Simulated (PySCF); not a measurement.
# SrC⁻ at other levels of theory

What do other methods print for SrC⁻?

Computed with PySCF 2.14.0. Level: each script names its method and basis.

5 further runs of the same task are left out: 2 for a known fault of the program, 3 that didn't finish.

## Step 1: Starting geometry

SrC⁻: 2 atoms, charge -1, spin multiplicity 2.

Bond lengths: Sr1–C2 2.268 Å.

## Step 2: The base run

File input.py:

```python
from pyscf import gto, scf, mp

mol = gto.M(
    atom='Sr 0 0 0; C 0 0 2.268',
    basis='ano-rcc-vdzp',
    charge=-1,
    spin=1,
    verbose=4,
)
mf = scf.UHF(mol)
mf = mf.sfx2c1e()
mf.kernel()
mp.MP2(mf, frozen=10).kernel()
mf.dip_moment()
print('orbital energies (hartree):', [e[max(0, n-3):n+3].round(4) for e, n in zip(mf.mo_energy, mol.nelec)])
```

Launch:

```
$ OMP_NUM_THREADS=1 python input.py
```

What it wrote:

```text
PySCF version 2.14.0

[INPUT] verbose = 4
[INPUT] num. atoms = 2
[INPUT] num. electrons = 45
[INPUT] charge = -1
[INPUT] spin (= nelec alpha-beta = 2S) = 1
[INPUT] symmetry False subgroup None
[INPUT] Mole.unit = angstrom
[INPUT] Symbol           X                Y                Z      unit          X                Y                Z       unit  Magmom
[INPUT]  1 Sr     0.000000000000   0.000000000000   0.000000000000 AA    0.000000000000   0.000000000000   0.000000000000 Bohr   0.0
[INPUT]  2 C      0.000000000000   0.000000000000   2.268000000000 AA    0.000000000000   0.000000000000   4.285898850514 Bohr   0.0

nuclear repulsion = 53.1977090342857
number of shells = 6
number of NR pGTOs = 201
number of NR cGTOs = 45
basis = ano-rcc-vdzp
ecp = {}

******** <class 'pyscf.x2c.sfx2c1e.sfX2C1eUHF'> ********
method = sfX2C1eUHF
initial guess = minao
damping factor = 0
level_shift factor = 0
DIIS = <class 'pyscf.scf.diis.CDIIS'>
diis_start_cycle = 1
diis_space = 8
diis_damp = 0
SCF conv_tol = 1e-09
SCF conv_tol_grad = None
SCF max_cycles = 50
direct_scf = True
direct_scf_tol = 1e-13
number electrons alpha = 23  beta = 22

******** <class 'pyscf.x2c.sfx2c1e.SpinFreeX2CHelper'> ********
approx = 1e
xuncontract = 1
Set gradient conv threshold to 3.16228e-05
init E= -3214.81467047165
[... the frontier-level lines of each cycle are left out ...]

cycle= 1 E= -3214.84508884362  delta_E= -0.0304  |g|= 0.215  |ddm|= 1.58
cycle= 2 E= -3214.87621550593  delta_E= -0.0311  |g|= 0.223  |ddm|= 0.853
cycle= 3 E= -3214.91765502835  delta_E= -0.0414  |g|= 0.0492  |ddm|= 0.301
cycle= 4 E= -3214.92674729048  delta_E= -0.00909  |g|= 0.0171  |ddm|= 0.251
cycle= 5 E= -3214.92844675332  delta_E= -0.0017  |g|= 0.00681  |ddm|= 0.137
cycle= 6 E= -3214.92869520193  delta_E= -0.000248  |g|= 0.00279  |ddm|= 0.0603
cycle= 7 E= -3214.92873316431  delta_E= -3.8e-05  |g|= 0.00143  |ddm|= 0.0252
cycle= 8 E= -3214.92874178738  delta_E= -8.62e-06  |g|= 0.000793  |ddm|= 0.0114
cycle= 9 E= -3214.92874423551  delta_E= -2.45e-06  |g|= 0.00053  |ddm|= 0.00363
cycle= 10 E= -3214.92874597575  delta_E= -1.74e-06  |g|= 0.000313  |ddm|= 0.00402
cycle= 11 E= -3214.92874695952  delta_E= -9.84e-07  |g|= 0.000141  |ddm|= 0.00439
cycle= 12 E= -3214.9287471864  delta_E= -2.27e-07  |g|= 5.68e-05  |ddm|= 0.00232
cycle= 13 E= -3214.92874721707  delta_E= -3.07e-08  |g|= 2.39e-05  |ddm|= 0.000822
cycle= 14 E= -3214.92874722216  delta_E= -5.09e-09  |g|= 1.43e-05  |ddm|= 0.00031
cycle= 15 E= -3214.92874722462  delta_E= -2.45e-09  |g|= 8.25e-06  |ddm|= 0.0003
cycle= 16 E= -3214.92874722546  delta_E= -8.43e-10  |g|= 5.6e-06  |ddm|= 0.000182
Extra cycle  E= -3214.92874722566  delta_E= -1.98e-10  |g|= 4.58e-06  |ddm|= 5.35e-05
converged SCF energy = -3214.92874722566  <S^2> = 0.76378123  2S+1 = 2.0137341

******** <class 'pyscf.mp.ump2.UMP2'> ********
nocc = (np.int64(13), np.int64(12)), nmo = (35, 35)
frozen orbitals 10
E(UMP2) = -3215.18591611743  E_corr = -0.25716889176913
E(SCS-UMP2) = -3215.17621211098  E_corr = -0.247464885321762
E_corr(same-spin) = -0.0705435978475313
E_corr(oppo-spin) = -0.186625293921599
Dipole moment(X, Y, Z, Debye): -0.00000,  0.00000,  0.16873
orbital energies (hartree): [array([-0.1924, -0.1245, -0.0085,  0.193 ,  0.1998,  0.2153]), array([-0.4359, -0.0905, -0.0082,  0.1831,  0.2018,  0.2196])]
```

Run time: 4.1 s. Hardware: 1 thread of Arm Neoverse V1, shared host; peak memory 0.14 GiB.

It gives: E(SCF) = -3214.928747 Eh, E(MP2) − E(SCF) = -0.25717 Eh, ⟨S²⟩ = 0.764.

The bond length is a typed value, not an optimised one. The dipole of an ion depends on the origin.

## Step 3: ROHF

Run 1 changes SCF type: UHF → ROHF.

File input.py:

```python
from pyscf import gto, scf, mp

mol = gto.M(
    atom='Sr 0 0 0; C 0 0 2.268',
    basis='ano-rcc-vdzp',
    charge=-1,
    spin=1,
    verbose=4,
)
mf = scf.ROHF(mol)
mf = mf.sfx2c1e()
mf.kernel()
mp.MP2(mf, frozen=10).kernel()
mf.dip_moment()
print('orbital energies (hartree):', mf.mo_energy[..., max(0, mol.nelec[1]-3):mol.nelec[0]+3].round(4))
```

Launch:

```
$ OMP_NUM_THREADS=1 python input.py
```

What it wrote:

```text
[... 20 set-up lines left out, the same as in an earlier log ...]
******** <class 'pyscf.x2c.sfx2c1e.sfX2C1eROHF'> ********
method = sfX2C1eROHF
[... 12 set-up lines left out, the same as in an earlier log ...]
num. doubly occ = 22  num. singly occ = 1
[... 5 set-up lines left out, the same as in an earlier log ...]
init E= -3214.81467047165
  HOMO = -0.10852364258413  LUMO = -0.0727373058658694  gap/eV = 0.97380
cycle= 1 E= -3214.84508884362  delta_E= -0.0304  |g|= 0.288  |ddm|= 1.58
  HOMO = 0.200594798591309  LUMO = 0.22072785735534  gap/eV = 0.54785
cycle= 2 E= -3214.69632171286  delta_E= 0.149  |g|= 0.546  |ddm|= 1.37
  HOMO = 0.110763966656245  LUMO = 0.207273251356066  gap/eV = 2.62615
cycle= 3 E= -3214.90167633987  delta_E= -0.205  |g|= 0.0654  |ddm|= 0.993
  HOMO = 0.0597342901771918  LUMO = 0.203818859140209  gap/eV = 3.92074
cycle= 4 E= -3214.91964586871  delta_E= -0.018  |g|= 0.0476  |ddm|= 0.497
  HOMO = 0.0756119845486456  LUMO = 0.200437060385664  gap/eV = 3.39666
cycle= 5 E= -3214.92317828284  delta_E= -0.00353  |g|= 0.0214  |ddm|= 0.182
  HOMO = 0.0730092542253868  LUMO = 0.193710804373942  gap/eV = 3.28446
cycle= 6 E= -3214.92470344153  delta_E= -0.00153  |g|= 0.0117  |ddm|=  0.2
  HOMO = 0.0721865943471078  LUMO = 0.200667739432023  gap/eV = 3.49615
cycle= 7 E= -3214.9249201899  delta_E= -0.000217  |g|= 0.00673  |ddm|= 0.0944
  HOMO = 0.0720154313602843  LUMO = 0.198972824558007  gap/eV = 3.45469
cycle= 8 E= -3214.92507650029  delta_E= -0.000156  |g|= 0.0015  |ddm|= 0.0401
  HOMO = 0.0728009488427217  LUMO = 0.197485190137616  gap/eV = 3.39283
cycle= 9 E= -3214.92508290278  delta_E= -6.4e-06  |g|= 0.000497  |ddm|= 0.0155
  HOMO = 0.0727595712124689  LUMO = 0.197730348291578  gap/eV = 3.40063
cycle= 10 E= -3214.92508385593  delta_E= -9.53e-07  |g|= 0.000116  |ddm|= 0.00364
  HOMO = 0.072727747716409  LUMO = 0.197718628963406  gap/eV = 3.40118
cycle= 11 E= -3214.92508386994  delta_E= -1.4e-08  |g|= 2.94e-05  |ddm|= 0.000512
  HOMO = 0.0727386425916938  LUMO = 0.197706815179896  gap/eV = 3.40056
cycle= 12 E= -3214.92508387288  delta_E= -2.94e-09  |g|= 3.88e-06  |ddm|= 0.000206
  HOMO = 0.0727371891758595  LUMO = 0.197707924543168  gap/eV = 3.40063
cycle= 13 E= -3214.92508387291  delta_E= -2.46e-11  |g|= 9.53e-07  |ddm|= 2.26e-05
  HOMO = 0.0727365984771813  LUMO = 0.197707965034316  gap/eV = 3.40064
Extra cycle  E= -3214.92508387291  delta_E= -1.82e-12  |g|= 4.43e-07  |ddm|= 3.22e-06
converged SCF energy = -3214.92508387291

WARN: RMP2 method does not support ROHF method. ROHF object is converted to UHF object and UMP2 method is called.

******** <class 'pyscf.mp.ump2.UMP2'> ********
nocc = (np.int64(13), np.int64(12)), nmo = (35, 35)
frozen orbitals 10
E(UMP2) = -3215.18325985574  E_corr = -0.25817598283209
E(SCS-UMP2) = -3215.17383089297  E_corr = -0.248747020058376
E_corr(same-spin) = -0.0704586453924603
E_corr(oppo-spin) = -0.18771733743963
Dipole moment(X, Y, Z, Debye): -0.00000,  0.00000,  0.17738
orbital energies (hartree): [-0.4914 -0.1085 -0.0083  0.0727  0.1977  0.2005  0.2176]
```

Run time: 4 s. Hardware: 1 thread of Arm Neoverse V1, shared host.

This run: E(SCF) = -3214.925084 Eh (+0.0997 eV from the base), 13 cycles, E(MP2) − E(SCF) = -0.25818 Eh.

On these ROHF orbitals the MP2 class gives a UMP2 expression without the singles term, not ROMP2.

## Step 4: Olyp (UKS)

Run 2 changes functional: none (Hartree–Fock) → olyp; SCF type: UHF → UKS; step after the SCF: mp2 → analyze.

File input.py:

```python
from pyscf import gto, dft

mol = gto.M(
    atom='Sr 0 0 0; C 0 0 2.268',
    basis='ano-rcc-vdzp',
    charge=-1,
    spin=1,
    verbose=4,
)
mf = dft.UKS(mol, xc='olyp')
mf = mf.sfx2c1e()
mf.kernel()
mf.analyze()
print('orbital energies (hartree):', [e[max(0, n-3):n+3].round(4) for e, n in zip(mf.mo_energy, mol.nelec)])
```

Launch:

```
$ OMP_NUM_THREADS=1 python input.py
```

What it wrote:

```text
[... 20 set-up lines left out, the same as in an earlier log ...]
******** <class 'pyscf.x2c.sfx2c1e.sfX2C1eUKS'> ********
method = sfX2C1eUKS
[... 13 set-up lines left out, the same as in an earlier log ...]
XC library pyscf.dft.libxc version 7.0.0
    S. Lehtola, C. Steigemann, M. J.T. Oliveira, and M. A.L. Marques.,  SoftwareX 7, 1–5 (2018)
XC functionals = olyp
    N. C. Handy and A. J. Cohen.,  Mol. Phys. 99, 403 (2001)
    C. Lee, W. Yang, and R. G. Parr.,  Phys. Rev. B 37, 785 (1988)
    B. Miehlich, A. Savin, H. Stoll, and H. Preuss.,  Chem. Phys. Lett. 157, 200 (1989)
radial grids:
    Treutler-Ahlrichs [JCP 102, 346 (1995); DOI:10.1063/1.469408] (M4) radial grids
[... 1 set-up line left out, the same as in an earlier log ...]
becke partition: Becke, JCP 88, 2547 (1988); DOI:10.1063/1.454033
pruning grids: <function nwchem_prune>
grids dens level: 3
symmetrized grids: False
atomic radii adjust function: <function treutler_atomic_radii_adjust>
small_rho_cutoff = 0
[... 5 set-up lines left out, the same as in an earlier log ...]
tot grids = 36032
init E= -3218.02542064322
[... the frontier-level lines of each cycle are left out ...]

cycle= 1 E= -3217.26597046865  delta_E= 0.759  |g|= 0.825  |ddm|= 2.19

cycle= 2 E= -3212.69957980862  delta_E= 4.57  |g|= 1.13  |ddm|= 4.42
cycle= 3 E= -3216.63152834592  delta_E= -3.93  |g|= 1.24  |ddm|= 4.47
cycle= 4 E= -3217.53438073745  delta_E= -0.903  |g|= 0.561  |ddm|= 2.76

cycle= 5 E= -3218.0005041758  delta_E= -0.466  |g|= 0.111  |ddm|= 1.95
cycle= 6 E= -3218.00763938329  delta_E= -0.00714  |g|= 0.0651  |ddm|= 0.496
cycle= 7 E= -3218.01167109123  delta_E= -0.00403  |g|= 0.00893  |ddm|= 0.17
cycle= 8 E= -3218.0112186267  delta_E= 0.000452  |g|= 0.0227  |ddm|= 0.0938
cycle= 9 E= -3218.01104033636  delta_E= 0.000178  |g|= 0.026  |ddm|= 0.031
cycle= 10 E= -3218.01089875169  delta_E= 0.000142  |g|= 0.0288  |ddm|= 0.00669
cycle= 11 E= -3218.01174993596  delta_E= -0.000851  |g|= 0.00497  |ddm|= 0.0976
cycle= 12 E= -3218.01177455857  delta_E= -2.46e-05  |g|= 0.000697  |ddm|= 0.0134
cycle= 13 E= -3218.01177496071  delta_E= -4.02e-07  |g|= 6.02e-05  |ddm|= 0.00175
cycle= 14 E= -3218.01177496915  delta_E= -8.44e-09  |g|= 1.08e-05  |ddm|= 0.000577
cycle= 15 E= -3218.01177496969  delta_E= -5.47e-10  |g|= 3.6e-06  |ddm|= 0.000175
Extra cycle  E= -3218.01177496947  delta_E= 2.19e-10  |g|= 1.52e-05  |ddm|= 7.01e-05
converged SCF energy = -3218.01177496947  <S^2> = 1.7546678  2S+1 = 2.8317258
**** SCF Summaries ****
Total Energy =                       -3218.011774969474573
Nuclear Repulsion Energy =              53.197709034285722
One-electron Energy =                -4564.056468385930202
Two-electron Energy =                 1292.846984382169921
Two-electron Coulomb Energy =         1405.240482767088452
DFT Exchange-Correlation Energy =     -112.393498384918431
**** MO energy ****
                             alpha | beta                alpha | beta
MO #1   energy= -584.666862943959  | -584.666899774076  occ= 1 | 1
MO #2   energy= -79.1419948127024  | -79.1421522813682  occ= 1 | 1
MO #3   energy= -70.3407161523032  | -70.3407185250114  occ= 1 | 1
MO #4   energy= -70.3407161517996  | -70.3407185246298  occ= 1 | 1
MO #5   energy= -70.3398178486256  | -70.34024146619    occ= 1 | 1
MO #6   energy= -12.0891013871772  | -12.0892312468894  occ= 1 | 1
MO #7   energy= -9.73483193931284  | -9.7284292760546   occ= 1 | 1
MO #8   energy= -9.24299826033774  | -9.24301961366428  occ= 1 | 1
MO #9   energy= -9.24299825704982  | -9.24301961057637  occ= 1 | 1
MO #10  energy= -9.24117510979128  | -9.24157380748376  occ= 1 | 1
MO #11  energy= -4.54297053638473  | -4.54300136849291  occ= 1 | 1
MO #12  energy= -4.54297039882422  | -4.5430012367956   occ= 1 | 1
MO #13  energy= -4.54180492160682  | -4.54190060238235  occ= 1 | 1
MO #14  energy= -4.54180491937023  | -4.54190060034741  occ= 1 | 1
MO #15  energy= -4.54079010657904  | -4.5415844414295   occ= 1 | 1
MO #16  energy= -1.29916505573831  | -1.30062076295107  occ= 1 | 1
MO #17  energy= -0.641089100445868 | -0.641578862291845 occ= 1 | 1
MO #18  energy= -0.64108909679997  | -0.641578860231357 occ= 1 | 1
MO #19  energy= -0.63583322847881  | -0.639436698854385 occ= 1 | 1
MO #20  energy= -0.256577072373929 | -0.207145462283688 occ= 1 | 1
MO #21  energy= 0.0242126838557549 | 0.0385748355493378 occ= 1 | 1
MO #22  energy= 0.0242126953799075 | 0.0627453195851742 occ= 1 | 1
MO #23  energy= 0.0469411551531251 | 0.0876254958256694 occ= 1 | 0
MO #24  energy= 0.0794924477052381 | 0.0876255105995491 occ= 0 | 0
MO #25  energy= 0.121798703283416  | 0.13567116743835   occ= 0 | 0
MO #26  energy= 0.121798706021747  | 0.135671183460673  occ= 0 | 0
MO #27  energy= 0.141593593350713  | 0.145332712477152  occ= 0 | 0
MO #28  energy= 0.234390221531058  | 0.234285550230003  occ= 0 | 0
MO #29  energy= 0.368078040535836  | 0.367348599560949  occ= 0 | 0
MO #30  energy= 0.368078194161967  | 0.367348763074198  occ= 0 | 0
MO #31  energy= 0.37617867305403   | 0.384771560179411  occ= 0 | 0
MO #32  energy= 0.376178673114753  | 0.38477156573837   occ= 0 | 0
MO #33  energy= 0.426217693783368  | 0.428343879028602  occ= 0 | 0
MO #34  energy= 0.572386791453949  | 0.573736130719931  occ= 0 | 0
MO #35  energy= 0.572386791838568  | 0.573736131016559  occ= 0 | 0
MO #36  energy= 0.683174345886776  | 0.671114282989498  occ= 0 | 0
MO #37  energy= 0.699921613881524  | 0.744875285126214  occ= 0 | 0
MO #38  energy= 0.699921626326109  | 0.761961716725166  occ= 0 | 0
MO #39  energy= 0.729321524444514  | 0.761961738160901  occ= 0 | 0
MO #40  energy= 0.956179959413954  | 0.969892858331176  occ= 0 | 0
MO #41  energy= 1.11612374001689   | 1.21810466960897   occ= 0 | 0
MO #42  energy= 1.11612696681534   | 1.21811079604065   occ= 0 | 0
MO #43  energy= 1.22477091736602   | 1.24417743402617   occ= 0 | 0
MO #44  energy= 1.22477092827332   | 1.24417745353694   occ= 0 | 0
MO #45  energy= 1.59331353455586   | 1.60504784600558   occ= 0 | 0

To work with the spin densities directly, `use mulliken_meta_spin()` only printing them here.

 ** Mulliken spin pop alpha/beta on meta-lowdin orthogonal AOs **
 ** Mulliken Spin Density (per AO)  **
spin_pop of  0 Sr 1s       -0.00000
spin_pop of  0 Sr 2s       -0.00000
spin_pop of  0 Sr 3s       -0.00000
spin_pop of  0 Sr 4s       -0.00001
spin_pop of  0 Sr 5s       -0.18948
spin_pop of  0 Sr 6s       -0.02739
spin_pop of  0 Sr 2px       0.00000
spin_pop of  0 Sr 2py       0.00000
spin_pop of  0 Sr 2pz      -0.00000
spin_pop of  0 Sr 3px       0.00000
spin_pop of  0 Sr 3py       0.00000
spin_pop of  0 Sr 3pz      -0.00000
spin_pop of  0 Sr 4px       0.00007
spin_pop of  0 Sr 4py       0.00007
spin_pop of  0 Sr 4pz      -0.00118
spin_pop of  0 Sr 5px       0.03984
spin_pop of  0 Sr 5py       0.03984
spin_pop of  0 Sr 5pz      -0.00620
spin_pop of  0 Sr 6px       0.00006
spin_pop of  0 Sr 6py       0.00006
spin_pop of  0 Sr 6pz      -0.00017
spin_pop of  0 Sr 3dxy      0.00000
spin_pop of  0 Sr 3dyz      0.00000
spin_pop of  0 Sr 3dz^2     0.00000
spin_pop of  0 Sr 3dxz      0.00000
spin_pop of  0 Sr 3dx2-y2    0.00000
spin_pop of  0 Sr 4dxy     -0.00000
spin_pop of  0 Sr 4dyz      0.01287
spin_pop of  0 Sr 4dz^2    -0.04900
spin_pop of  0 Sr 4dxz      0.01287
spin_pop of  0 Sr 4dx2-y2   -0.00000
spin_pop of  1 C 1s       -0.00001
spin_pop of  1 C 2s        0.00670
spin_pop of  1 C 3s       -0.00499
spin_pop of  1 C 2px       0.92046
spin_pop of  1 C 2py       0.92046
spin_pop of  1 C 2pz      -0.70938
spin_pop of  1 C 3px       0.02462
spin_pop of  1 C 3py       0.02462
spin_pop of  1 C 3pz      -0.01554
spin_pop of  1 C 3dxy      0.00000
spin_pop of  1 C 3dyz      0.00209
spin_pop of  1 C 3dz^2    -0.00336
spin_pop of  1 C 3dxz      0.00209
spin_pop of  1 C 3dx2-y2    0.00000
 ** Mulliken Spin Density (per atom)  **
spin density of  0 Sr =     -0.16776
spin density of  1 C =      1.16776
 ** Mulliken pop alpha/beta on meta-lowdin orthogonal AOs **
 ** Mulliken pop       alpha | beta **
pop of  0 Sr 1s        1.00000 | 1.00000
pop of  0 Sr 2s        1.00000 | 1.00000
pop of  0 Sr 3s        1.00000 | 1.00000
pop of  0 Sr 4s        0.99991 | 0.99992
pop of  0 Sr 5s        0.73110 | 0.92059
pop of  0 Sr 6s        0.00369 | 0.03107
pop of  0 Sr 2px       1.00000 | 1.00000
pop of  0 Sr 2py       1.00000 | 1.00000
pop of  0 Sr 2pz       1.00000 | 1.00000
pop of  0 Sr 3px       0.99999 | 0.99999
pop of  0 Sr 3py       0.99999 | 0.99999
pop of  0 Sr 3pz       0.99999 | 0.99999
pop of  0 Sr 4px       0.99997 | 0.99990
pop of  0 Sr 4py       0.99997 | 0.99990
pop of  0 Sr 4pz       0.99832 | 0.99950
pop of  0 Sr 5px       0.03986 | 0.00002
pop of  0 Sr 5py       0.03986 | 0.00002
pop of  0 Sr 5pz       0.06507 | 0.07127
pop of  0 Sr 6px       0.00009 | 0.00003
pop of  0 Sr 6py       0.00009 | 0.00003
pop of  0 Sr 6pz       0.00285 | 0.00301
pop of  0 Sr 3dxy      0.99999 | 0.99999
pop of  0 Sr 3dyz      0.99999 | 0.99999
pop of  0 Sr 3dz^2     0.99999 | 0.99999
pop of  0 Sr 3dxz      0.99999 | 0.99999
pop of  0 Sr 3dx2-y2    0.99999 | 0.99999
pop of  0 Sr 4dxy      0.00001 | 0.00001
pop of  0 Sr 4dyz      0.01288 | 0.00001
pop of  0 Sr 4dz^2     0.00790 | 0.05690
pop of  0 Sr 4dxz      0.01288 | 0.00001
pop of  0 Sr 4dx2-y2    0.00001 | 0.00001
pop of  1 C 1s        0.99997 | 0.99997
pop of  1 C 2s        0.98358 | 0.97688
pop of  1 C 3s        0.01773 | 0.02271
pop of  1 C 2px       0.92051 | 0.00005
pop of  1 C 2py       0.92051 | 0.00005
pop of  1 C 2pz       0.18865 | 0.89804
pop of  1 C 3px       0.02462 | 0.00000
pop of  1 C 3py       0.02462 | 0.00000
pop of  1 C 3pz       0.00070 | 0.01624
pop of  1 C 3dxy      0.00000 | 0.00000
pop of  1 C 3dyz      0.00209 | 0.00001
pop of  1 C 3dz^2     0.00056 | 0.00392
pop of  1 C 3dxz      0.00209 | 0.00001
pop of  1 C 3dx2-y2    0.00000 | 0.00000
In total            23.00000 | 22.00000
 ** Mulliken atomic charges   ( Nelec_alpha | Nelec_beta ) **
charge of  0Sr =      0.00354  (    18.91435     19.08211 )
charge of  1C =     -1.00354  (     4.08565      2.91789 )
Dipole moment(X, Y, Z, Debye): -0.00000, -0.00000, -1.82715
orbital energies (hartree): [array([0.0242, 0.0242, 0.0469, 0.0795, 0.1218, 0.1218]), array([-0.2071,  0.0386,  0.0627,  0.0876,  0.0876,  0.1357])]
```

It took 7.1 s on 1 thread of Arm Neoverse V1, shared host; peak memory 0.19 GiB.

Outcome: E(SCF) = -3218.011775 Eh, 15 cycles, ⟨S²⟩ = 1.755.

⟨S²⟩ = 1.75 against 0.75 for a pure state: the determinant is spin-contaminated.

[end of part 1 of 3]
